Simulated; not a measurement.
# The first electron to leave Ag

One table from this session's results is given with a row withheld; the runs are named, their logs left out.

Program: a radial shooting solver on a logarithmic mesh, Libxc functionals. Level of theory: scalar-relativistic Kohn-Sham, PBE, spin-polarised, spherical densities, finite nucleus; open shells are filled with parallel spins first. These are calculated values, not measurements, unless marked.

3 further runs of the same task are left out: 3 set aside as unsound or not needed.

### What is computed

- element: silver (Z = 47)
- charge: 0
- electrons: 47
- configuration: [Kr] 4d10 5s1
- nuclear rms radius: 4.5454 fm

Outer shells as boxes (Hund's rule):

Ag
```
[Kr] core
4d [↑↓][↑↓][↑↓][↑↓][↑↓]
5s [↑ ]
```

Set-up of the first run:

Settings of this run:

```text
Z 47
configuration [Kr] 4d10 5s1
relativity scalar-relativistic
functional pbe,pbe
spin polarised
nucleus finite rms 4.5454 fm
c 137.035999084
```

Steps of the session up to this table: The parent, Ag.

One table of the session follows, with a row left open; its other results are not shown here.

Radial moments (bohr):

| level | <r> | outermost maximum (interpolated) | 90 % within | nodes |
| --- | --- | --- | --- | --- |
| 4s down | 0.9119 | 0.823 | 1.32 | 3 |
| 4s up | 0.9122 | 0.822 | 1.33 | 3 |
| 4p up | ? | ? | ? | ? |
| 4p down | 1.000 | 0.877 | 1.48 | 2 |
| 4d up | 1.429 | 1.04 | 2.34 | 1 |
| 4d down | 1.407 | 1.04 | 2.29 | 1 |
| 5s up | 3.143 | 2.51 | 4.82 | 4 |
| 5s down | 3.147 | 2.49 | 4.83 | 4 |

**Question.** Estimate the row for 4p up.

The run gave: <r>: 1.002; outermost maximum (interpolated): 0.877; 90 % within: 1.48; nodes: 2. In the column «<r>» it lies between 4p down (1.000) and 4d down (1.407).

Cost: 6 timed runs behind this needed 0.2 to 3.8 s of wall time each (median 0.21 s), on one thread (processor not recorded).
